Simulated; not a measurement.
# BeRhS3: a trial structure relaxed, part 2 of 2

Where does this trial cell of BeRhS3 go when cell and atoms are let free?

DFT PBE, scalar-relativistic, plane waves, PAW. Earlier steps stand in the parts before.

## 4. Final relaxation

The end of the coarse run is made exact in the group found at a tolerance of 0.06 Å and reduced to its primitive cell. The moments had died out, so spin is switched off.

Contents of input.yaml:

```yaml
crystal:
  lattice:
    - [4.6236404469, 0.0, 0.0]
    - [0.0, 4.6236404469, 0.0]
    - [0.0, 0.0, 4.6236404469]
  atoms:
    - { symbol: Be, position: [0.0, 0.0, 0.0] }
    - { symbol: Rh, position: [0.5, 0.5, 0.5] }
    - { symbol: S, position: [0.0, 0.5, 0.5] }
    - { symbol: S, position: [0.5, 0.5, 0.0] }
    - { symbol: S, position: [0.5, 0.0, 0.5] }
basis:
  ecutwfc: 420
kpoints:
  mp_grid: { grid: [8, 8, 8] }
hamiltonian:
  xc: pbe
scf:
  occupations: { method: gaussian, width: 0.1 }
output:
  forces: true
  stress: true
  eigenvalues: true
relax:
  adjacent_minimum: "off"
  f_tol: 0.01
  max_steps: 80
  cell: { stress_tol: 0.05 }
```

Started as:

```console
dft run input.yaml --threads 1 --pin off --max-ram 2560MiB --backend cpu --events-out ev --progress --plain --runs-dir out
```

Output, shortened:

```text
Warning: RAYON_NUM_THREADS=1 ignored (pool sized by the plan → 1); use --threads N
[...]
Pseudopotentials: kind: paw
Pseudopotential: Be, paw, valence charge 2, recommended cutoff 420 eV (normal), Be.paw
Pseudopotential: Rh, paw, valence charge 17, recommended cutoff 420 eV (normal), Rh.paw
Pseudopotential: S, paw, valence charge 6, recommended cutoff 420 eV (normal), S.paw
Functional definition: PBE
[...]
Crystal: 5 atoms, lattice volume = 98.844 Å³
Basis set: ecut = 420 eV, 1935 PW (Γ), exchange–correlation on 64×64×64 points (8 copies of the dense FFT grid, shifted against one another)
Bands: 24, of which v1, the nominal top of the filled ones, is band 19 counted from 1 (18 counted from 0)
Symmetry: 48 space group operations
Space group: Pm-3m (ITA 221), of the structure as read, at distance tolerance 4.6e-5 Å
k-points: 35 of 512
[...]
        0.000000      -0.000000      -0.027336
  P = ⅓ Tr σ = -0.0273 GPa (-0.273 kbar)
--- Band table (eV; the first three rows and the last of 35) ---
[... band rows left out ...]
[...]
--- Relaxed structure (2 steps of the walk, 2 accepted, 1 SCFs on fresh bases) ---
  F+E_penalty+E_count = -9197.72375351 eV   max|allowed force component| = 2.419e-28 eV/Å   (the final SCF, on the basis selected at the relaxed cell)
  cell:  # Å, volume = 98.5301 Å³
    - [4.618734222399338, -3.234960453462935e-35, 0.0]
    - [-3.234960453462935e-35, 4.618734222399338, 0.0]
    - [8.024708101613482e-36, 0.0, 4.618734222399338]
  atoms:
    - { symbol: Be, position: [-6.24809595330399e-36, 5.900979511453766e-36, 3.4711644185022154e-37] }
    - { symbol: Rh, position: [0.49999999999999994, 0.49999999999999994, 0.49999999999999994] }
    - { symbol: S, position: [2.1521219394713738e-35, 0.49999999999999994, 0.49999999999999994] }
    - { symbol: S, position: [0.49999999999999994, 0.49999999999999994, -1.3884657674008865e-36] }
    - { symbol: S, position: [0.49999999999999994, -4.4430904556828357e-35, 0.49999999999999994] }
```

It took 10 s on 1 thread of AMD EPYC 7B13 (Zen 3), shared host; peak memory 0.46 GiB.

Step by step:

```
step  energy from step 1 (eV/cell)  largest force component (eV/Å)  pressure (GPa)  volume (Å³)
   1                        0.0000                          0.0000           -0.29        98.84
   2                       -0.0004                          0.0000           -0.03        98.53
   3                       -0.0003                          0.0000           -0.03        98.53
```

Step 1 is the start. Step 3 repeats the geometry before it on a plane-wave basis chosen anew for that cell, so its energy need not be comparable with the rows above.

|  | before | after | change |
| --- | --- | --- | --- |
| a (Å) | 4.624 | 4.619 | -0.1 % |
| b (Å) | 4.624 | 4.619 | -0.1 % |
| c (Å) | 4.624 | 4.619 | -0.1 % |
| volume (Å³/atom) | 19.77 | 19.71 | -0.3 % |
| shortest distance (Å) | 2.312 | 2.309 | -0.1 % |
| space group (0.01 Å) | Pm-3m | Pm-3m | same |

The run keeps the 48 symmetry operations of the start, so it could not have lowered the symmetry.

## 5. What came out

What follows sums up all 2 parts. Changes of volume or cell count from the first structure of part 1.

| quantity | value |
| --- | --- |
| symmetry at the end (tolerance 0.05 Å) | space group Pm-3m (No. 221) |
| conventional cell | a = 4.619 Å, b = 4.619 Å, c = 4.619 Å, α = 90.00°, β = 90.00°, γ = 90.00° |
| volume | 19.71 Å³/atom |
| energy over the elements | +0.83 eV/atom |
| gap on the mesh | none (metal) |

In words: The space group Pm-3m (No. 221) is kept, and the volume per atom grows by 20.0 % from the first guess. The formation energy is positive, so the separate elements lie lower. No finished test with a distortion of lower symmetry is shown, so the end may be a saddle point. A spin-polarised run here lost its starting moments, which speaks against magnetism, though one start doesn't rule it out. Other magnetic orders were not searched.
